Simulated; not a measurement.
# Nb2SiN2: one candidate of a structure search

Aim: relax a trial structure of Nb2SiN2 and see where it ends, then test the end with a random kick.

Method: DFT PBE, scalar-relativistic, plane waves, PAW.

1 further run of the same task is left out (set aside as unsound or not needed). Runs told in other sessions of the task aren't counted.

### 1 The structure to begin with

It takes space group P-3m1 (No. 164, trigonal). The conventional cell has a = 3.073 Å, b = 3.073 Å, c = 7.700 Å, α = 90.00°, β = 90.00°, γ = 120.00°. Nb (site symmetry 3m) is surrounded by 3 Si at 2.10 Å and 3 N at 2.28 Å. Around Si (site symmetry -3m) lie 6 Nb at 2.10 Å. N (site symmetry 3m) has 3 Nb at 2.28 Å in its first shell of neighbours.

Coordinates:

```
Nb Si N
1.0
     3.07294    0.00000    0.00000
    -1.53647    2.66125    0.00000
     0.00000    0.00000    7.69967
Nb Si N
2 1 2
Direct
  0.33333 0.66667 0.35460
  0.66667 0.33333 0.64540
  0.00000 0.00000 0.50000
  0.33333 0.66667 0.83093
  0.66667 0.33333 0.16907
```

A structure generator made this guess: species swapped into a database cell of Gd2CCl2 (P-3m1, No. 164), with Nb on the Gd sites, Si on the C sites and N on the Cl sites. Lengths come from tabulated atomic sizes and are only a guess.

### 2 Probe: one point on a coarse mesh

Input file input.yaml:

```yaml
crystal:
  lattice:
    - [3.07294457, 0.0, 0.0]
    - [-1.53647228, 2.66124806, 0.0]
    - [0.0, 0.0, 7.69967289]
  atoms:
    - { symbol: Nb, position: [0.33333333, 0.66666667, 0.35459685] }
    - { symbol: Nb, position: [0.66666667, 0.33333333, 0.64540315] }
    - { symbol: Si, position: [0.0, 0.0, 0.5] }
    - { symbol: "N", position: [0.33333333, 0.66666667, 0.83092904] }
    - { symbol: "N", position: [0.66666667, 0.33333333, 0.16907096] }
basis:
  ecutwfc: 420
kpoints:
  mp_grid: { grid: [6, 6, 2] }
hamiltonian:
  xc: pbe
scf:
  occupations: { method: gaussian, width: 0.1 }
  lower_state_search: "off"
output:
  forces: true
  stress: true
  eigenvalues: true
```

Started as:

```sh
$ dft run input.yaml --threads 1 --pin off --max-ram 2560MiB --backend cpu --events-out ev --progress --plain --runs-dir out
```

The program printed, shortened:

```text
Warning: RAYON_NUM_THREADS=1 ignored (pool sized by the plan → 1); use --threads N
[...]
Pseudopotentials: kind: paw
Pseudopotential: Nb, paw, valence charge 13, recommended cutoff 420 eV (normal), Nb.paw
Pseudopotential: Si, paw, valence charge 4, recommended cutoff 420 eV (normal), Si.paw
Pseudopotential: N, paw, valence charge 5, recommended cutoff 420 eV (normal), N.paw
Functional definition: PBE
[...]
Crystal: 5 atoms, lattice volume = 62.967 Å³
Basis set: ecut = 420 eV, 1225 PW (Γ), exchange–correlation on 48×48×108 points (8 copies of the dense FFT grid, shifted against one another)
Bands: 25, of which v1, the nominal top of the filled ones, is band 20 counted from 1 (19 counted from 0)
Symmetry: 12 space group operations
[...]
SCF converged after 7 iterations
Free energy (F): -10497.309476 eV
[...]
E sigma→0 (E₀):  -10497.303253 eV
Entropy (-TS):   -0.012446 eV (-2.489 meV/atom)
Fermi energy:    12.849752 eV
[...]
--- Forces (eV/Å), atoms counted from 1 ---
  atom   1  Nb     0.00000000    -0.00000000   -19.03156195
  atom   2  Nb    -0.00000000     0.00000000    19.03156195
  atom   3  Si    -0.00000000     0.00000000     0.00000000
  atom   4  N     -0.00000000    -0.00000000    -3.09905376
  atom   5  N      0.00000000     0.00000000     3.09905376
[...]
--- Stress (GPa, compression-positive) ---
       85.316723       0.000000      -0.000000
        0.000000      85.316723      -0.000000
       -0.000000      -0.000000      67.867387
  P = ⅓ Tr σ = 79.5003 GPa (795.003 kbar)
--- Band table (eV; the first three rows and the last of 14) ---
[... band rows left out ...]
[...]
```

It took 1.6 s on 1 thread of Arm Neoverse V2, shared host; peak memory 0.31 GiB.

Read-out: pressure 79.5 GPa, largest force 19.03 eV/Å, gap on this mesh none (metal). A guess like this is first relaxed loosely on the coarse mesh.

(Continued in part 2 of 4.)
